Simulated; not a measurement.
# Zr3O: tests of the settings

Aim, for Zr3O: sweep the length of the Broyden history, then see how the mixing preconditioner moves the results.

The COD entry's cell or inner coordinates are ideal or old and differ from later refinements, so a difference from it is no clean test against experiment.

Program: an electronic-structure code. Level of theory: DFT PBE, scalar-relativistic, plane waves, PAW. These are calculated values, not measurements.

3 further runs of the same task are left out: 1 for a broken database entry, 1 that didn't finish, 1 set aside as unsound or not needed. Runs told in other sessions of the task aren't counted.

### 1 The starting structure

The structure is hexagonal, space group P6_322 (No. 182). Conventional cell: a = 5.617 Å, b = 5.617 Å, c = 5.185 Å, α = 90.00°, β = 90.00°, γ = 120.00°. Zr (site symmetry 2) has 2 O at 2.28 Å in its first shell of neighbours. O (site symmetry 32) is surrounded by 6 Zr at 2.28 Å.

Coordinates:

```
CELL_PARAMETERS angstrom
5.61720 0.00000 0.00000
-2.80860 4.86464 0.00000
0.00000 0.00000 5.18500
ATOMIC_POSITIONS crystal
Zr 0.33330 0.00000 0.00000
Zr 0.33330 0.33330 0.50000
Zr 0.00000 0.33330 0.00000
Zr 0.66670 0.00000 0.50000
Zr 0.66670 0.66670 0.00000
Zr 0.00000 0.66670 0.50000
O 0.33333 0.66667 0.25000
O 0.66667 0.33333 0.75000
```

The structure comes from the Crystallography Open Database; it is used as listed.

### 2 The base run, which the others are set against

The input, input.yaml:

```yaml
crystal:
  lattice:
    - [5.6172009101, 0.0, 0.0]
    - [-2.8086004551, 4.8646386863, 0.0]
    - [0.0, 0.0, 5.185]
  atoms:
    - { symbol: Zr, position: [0.3333, 0.0, 0.0] }
    - { symbol: Zr, position: [0.3333, 0.3333, 0.5] }
    - { symbol: Zr, position: [0.0, 0.3333, 0.0] }
    - { symbol: Zr, position: [0.6667, 0.0, 0.5] }
    - { symbol: Zr, position: [0.6667, 0.6667, 0.0] }
    - { symbol: Zr, position: [0.0, 0.6667, 0.5] }
    - { symbol: O, position: [0.3333333333, 0.6666666667, 0.25] }
    - { symbol: O, position: [0.6666666667, 0.3333333333, 0.75] }
basis:
  ecutwfc: 420
kpoints:
  mp_grid: { grid: [6, 6, 8] }
hamiltonian:
  xc: pbe
scf:
  occupations: { method: gaussian, width: 0.1 }
output:
  forces: true
  stress: true
  eigenvalues: true
  populations: true
  write_density: true
  write_potential: true
  elf: true
  volumetric_format: npy
```

Its results, from an earlier run: -3280.4986 eV/atom at zero smearing, pressure 1.87 GPa, largest force 0.465 eV/Å, no gap on the mesh, in 7 SCF cycles and 25 s.

### 3 Length of the Broyden history: 1

input.yaml: that of step 2 with these lines changed.

```diff
@@ -22,2 +22,6 @@
   occupations: { method: gaussian, width: 0.1 }
+  mixing: { ndim: 1, algorithm: broyden }
+  max_iter: 120
+  lower_state_search: "off"
+  initial_density: { chi_scale: 0, normalization: atom }
 output:
@@ -26,6 +30 @@
   eigenvalues: true
-  populations: true
-  write_density: true
-  write_potential: true
-  elf: true
-  volumetric_format: npy
```

On the command line:

```bash
$ dft run input.yaml --threads 2 --pin off --max-ram 5120MiB --backend cpu --events-out ev --progress --plain --runs-dir out
```

What it wrote, shortened:

```text
Warning: RAYON_NUM_THREADS=2 ignored (pool sized by the plan → 2); use --threads N
[...]
Pseudopotentials: kind: paw
Pseudopotential: Zr, paw, valence charge 12, recommended cutoff 420 eV (normal), Zr.paw
Pseudopotential: O, paw, valence charge 6, recommended cutoff 420 eV (normal), O.paw
Functional definition: PBE
[...]
Crystal: 8 atoms, lattice volume = 141.684 Å³
Basis set: ecut = 420 eV, 2777 PW (Γ), exchange–correlation on 80×80×72 points (8 copies of the dense FFT grid, shifted against one another)
Bands: 51, of which v1, the nominal top of the filled ones, is band 42 counted from 1 (41 counted from 0)
Symmetry: 12 space group operations
Space group: P6322 (ITA 182), of the structure as read, at distance tolerance 5.2e-5 Å
k-points: 35 of 288 (time reversal used)
[...]
SCF iter   1: F=—  HF=-26246.432101 eV  |F-HF|=—  |Δ(HF+E_count)|=         —  Δρ=7.63e-2  dr2=9.37e0  ethr=3.10e-3  ⟨swp⟩=5.5  Hψ=6820  notcnv=0
[...]
SCF iter  13: F=-26244.001727 eV  HF=-26244.001727 eV  |F-HF|=1.88e-8  |Δ(HF+E_count)|=   2.91e-8  Δρ=5.12e-6  dr2=4.29e-8  ethr=1.19e-10  ⟨swp⟩=10.6  Hψ=6218  notcnv=0
[...]
SCF converged after 13 iterations
Stability not checked: this state was not tested for a lower state beside it, because the mixer in use, unlike msr1, does not test its closes by its own steps (another_mixer; see scf.mixing.algorithm and scf.lower_state_search)
Free energy (F): -26244.001727 eV
[...]
E sigma→0 (E₀):  -26243.989124 eV
Entropy (-TS):   -0.025206 eV (-3.151 meV/atom)
Fermi energy:    14.939158 eV
[...]
--- Forces (eV/Å), atoms counted from 1 ---
  atom   1  Zr     0.46507821     0.00000000    -0.00000000
  atom   2  Zr     0.23253910     0.40276954    -0.00000000
  atom   3  Zr    -0.23253910     0.40276954    -0.00000000
  atom   4  Zr    -0.46507821    -0.00000000    -0.00000000
  atom   5  Zr    -0.23253910    -0.40276954     0.00000000
  atom   6  Zr     0.23253910    -0.40276954     0.00000000
  atom   7  O      0.00000000     0.00000000    -0.00000000
  atom   8  O     -0.00000000     0.00000000     0.00000000
[...]
--- Stress (GPa, compression-positive) ---
        1.735129       0.000000       0.000000
       -0.000000       1.735129      -0.000000
        0.000000      -0.000000       2.145405
  P = ⅓ Tr σ = 1.8719 GPa (18.719 kbar)
--- Band table (eV; the first three rows and the last of 35) ---
[...]
```

Wall time 26 s (2 threads of Intel Xeon at 2.50GHz (Skylake/Cascade Lake), shared host); peak memory 0.48 GiB.

Read-out: -3280.4986 eV/atom at zero smearing, pressure 1.87 GPa, largest force 0.465 eV/Å and no gap on the mesh.

### 4 Length of the Broyden history set to 3

input.yaml: that of step 3 with these lines changed.

```diff
@@ -22,3 +22,3 @@
   occupations: { method: gaussian, width: 0.1 }
-  mixing: { ndim: 1, algorithm: broyden }
+  mixing: { ndim: 3, algorithm: broyden }
   max_iter: 120
```

On the command line:

```bash
$ dft run input.yaml --threads 2 --pin off --max-ram 5120MiB --backend cpu --events-out ev --progress --plain --runs-dir out
```

What it wrote, shortened:

```text
Warning: RAYON_NUM_THREADS=2 ignored (pool sized by the plan → 2); use --threads N
[...]
Pseudopotentials: kind: paw
Pseudopotential: Zr, paw, valence charge 12, recommended cutoff 420 eV (normal), Zr.paw
Pseudopotential: O, paw, valence charge 6, recommended cutoff 420 eV (normal), O.paw
Functional definition: PBE
[...]
Crystal: 8 atoms, lattice volume = 141.684 Å³
Basis set: ecut = 420 eV, 2777 PW (Γ), exchange–correlation on 80×80×72 points (8 copies of the dense FFT grid, shifted against one another)
Bands: 51, of which v1, the nominal top of the filled ones, is band 42 counted from 1 (41 counted from 0)
Symmetry: 12 space group operations
Space group: P6322 (ITA 182), of the structure as read, at distance tolerance 5.2e-5 Å
k-points: 35 of 288 (time reversal used)
[...]
Free energy (F): -26244.001727 eV
[...]
E sigma→0 (E₀):  -26243.989124 eV
Entropy (-TS):   -0.025205 eV (-3.151 meV/atom)
Fermi energy:    14.939138 eV
[...]
--- Forces (eV/Å), atoms counted from 1 ---
  atom   1  Zr     0.46502481     0.00000000     0.00000000
  atom   2  Zr     0.23251241     0.40272330     0.00000000
  atom   3  Zr    -0.23251241     0.40272330    -0.00000000
  atom   4  Zr    -0.46502481    -0.00000000     0.00000000
  atom   5  Zr    -0.23251241    -0.40272330     0.00000000
  atom   6  Zr     0.23251241    -0.40272330    -0.00000000
  atom   7  O      0.00000000    -0.00000000    -0.00000000
  atom   8  O      0.00000000     0.00000000    -0.00000000
[...]
--- Stress (GPa, compression-positive) ---
        1.735070      -0.000000       0.000000
       -0.000000       1.735070       0.000000
       -0.000000       0.000000       2.145317
  P = ⅓ Tr σ = 1.8718 GPa (18.718 kbar)
--- Band table (eV; the first three rows and the last of 35) ---
[...]
```

Run time: 24 s. Hardware: 2 threads of Intel Xeon at 2.50GHz (Skylake/Cascade Lake), shared host; peak memory 0.49 GiB.

Result: -3280.4986 eV/atom at zero smearing, pressure 1.87 GPa, largest force 0.465 eV/Å and no gap on the mesh.

### 5 Length of the Broyden history: 8

input.yaml: that of step 4 with these lines changed.

```diff
@@ -22,3 +22,3 @@
   occupations: { method: gaussian, width: 0.1 }
-  mixing: { ndim: 3, algorithm: broyden }
+  mixing: { ndim: 8, algorithm: broyden }
   max_iter: 120
```

On the command line:

```bash
$ dft run input.yaml --threads 2 --pin off --max-ram 5120MiB --backend cpu --events-out ev --progress --plain --runs-dir out
```

What it wrote, shortened:

```text
Warning: RAYON_NUM_THREADS=2 ignored (pool sized by the plan → 2); use --threads N
[...]
Pseudopotentials: kind: paw
Pseudopotential: Zr, paw, valence charge 12, recommended cutoff 420 eV (normal), Zr.paw
Pseudopotential: O, paw, valence charge 6, recommended cutoff 420 eV (normal), O.paw
Functional definition: PBE
[...]
Crystal: 8 atoms, lattice volume = 141.684 Å³
Basis set: ecut = 420 eV, 2777 PW (Γ), exchange–correlation on 80×80×72 points (8 copies of the dense FFT grid, shifted against one another)
Bands: 51, of which v1, the nominal top of the filled ones, is band 42 counted from 1 (41 counted from 0)
Symmetry: 12 space group operations
Space group: P6322 (ITA 182), of the structure as read, at distance tolerance 5.2e-5 Å
k-points: 35 of 288 (time reversal used)
[...]
Free energy (F): -26244.001727 eV
[...]
E sigma→0 (E₀):  -26243.989124 eV
Entropy (-TS):   -0.025205 eV (-3.151 meV/atom)
Fermi energy:    14.939145 eV
[...]
--- Forces (eV/Å), atoms counted from 1 ---
  atom   1  Zr     0.46503531     0.00000000     0.00000000
  atom   2  Zr     0.23251765     0.40273239    -0.00000000
  atom   3  Zr    -0.23251765     0.40273239     0.00000000
  atom   4  Zr    -0.46503531    -0.00000000    -0.00000000
  atom   5  Zr    -0.23251765    -0.40273239     0.00000000
  atom   6  Zr     0.23251765    -0.40273239     0.00000000
  atom   7  O      0.00000000     0.00000000     0.00000000
  atom   8  O     -0.00000000     0.00000000     0.00000000
[...]
--- Stress (GPa, compression-positive) ---
        1.735149      -0.000000       0.000000
       -0.000000       1.735149       0.000000
        0.000000       0.000000       2.145350
  P = ⅓ Tr σ = 1.8719 GPa (18.719 kbar)
--- Band table (eV; the first three rows and the last of 35) ---
[...]
```

Wall time 26 s (2 threads of Intel Xeon at 2.50GHz (Skylake/Cascade Lake), shared host); peak memory 0.49 GiB.

This run gives -3280.4986 eV/atom at zero smearing, pressure 1.87 GPa, largest force 0.465 eV/Å and no gap on the mesh.

### 6 Length of the Broyden history set to 16

input.yaml: that of step 5 with these lines changed.

```diff
@@ -22,3 +22,3 @@
   occupations: { method: gaussian, width: 0.1 }
-  mixing: { ndim: 8, algorithm: broyden }
+  mixing: { ndim: 16, algorithm: broyden }
   max_iter: 120
```

On the command line:

```bash
$ dft run input.yaml --threads 2 --pin off --max-ram 5120MiB --backend cpu --events-out ev --progress --plain --runs-dir out
```

What it wrote, shortened:

```text
Warning: RAYON_NUM_THREADS=2 ignored (pool sized by the plan → 2); use --threads N
[...]
Pseudopotentials: kind: paw
Pseudopotential: Zr, paw, valence charge 12, recommended cutoff 420 eV (normal), Zr.paw
Pseudopotential: O, paw, valence charge 6, recommended cutoff 420 eV (normal), O.paw
Functional definition: PBE
[...]
Crystal: 8 atoms, lattice volume = 141.684 Å³
Basis set: ecut = 420 eV, 2777 PW (Γ), exchange–correlation on 80×80×72 points (8 copies of the dense FFT grid, shifted against one another)
Bands: 51, of which v1, the nominal top of the filled ones, is band 42 counted from 1 (41 counted from 0)
Symmetry: 12 space group operations
Space group: P6322 (ITA 182), of the structure as read, at distance tolerance 5.2e-5 Å
k-points: 35 of 288 (time reversal used)
[...]
Free energy (F): -26244.001727 eV
[...]
E sigma→0 (E₀):  -26243.989124 eV
Entropy (-TS):   -0.025205 eV (-3.151 meV/atom)
Fermi energy:    14.939145 eV
[...]
--- Forces (eV/Å), atoms counted from 1 ---
  atom   1  Zr     0.46503531     0.00000000     0.00000000
  atom   2  Zr     0.23251765     0.40273239    -0.00000000
  atom   3  Zr    -0.23251765     0.40273239     0.00000000
  atom   4  Zr    -0.46503531    -0.00000000    -0.00000000
  atom   5  Zr    -0.23251765    -0.40273239     0.00000000
  atom   6  Zr     0.23251765    -0.40273239     0.00000000
  atom   7  O      0.00000000     0.00000000     0.00000000
  atom   8  O     -0.00000000     0.00000000     0.00000000
[...]
--- Stress (GPa, compression-positive) ---
        1.735149      -0.000000       0.000000
       -0.000000       1.735149       0.000000
        0.000000       0.000000       2.145350
  P = ⅓ Tr σ = 1.8719 GPa (18.719 kbar)
--- Band table (eV; the first three rows and the last of 35) ---
[...]
```

It took 27 s on 2 threads of Intel Xeon at 2.50GHz (Skylake/Cascade Lake), shared host; peak memory 0.49 GiB.

This run gives -3280.4986 eV/atom at zero smearing, pressure 1.87 GPa, largest force 0.465 eV/Å and no gap on the mesh.

(Part 1 of 2 ends here.)
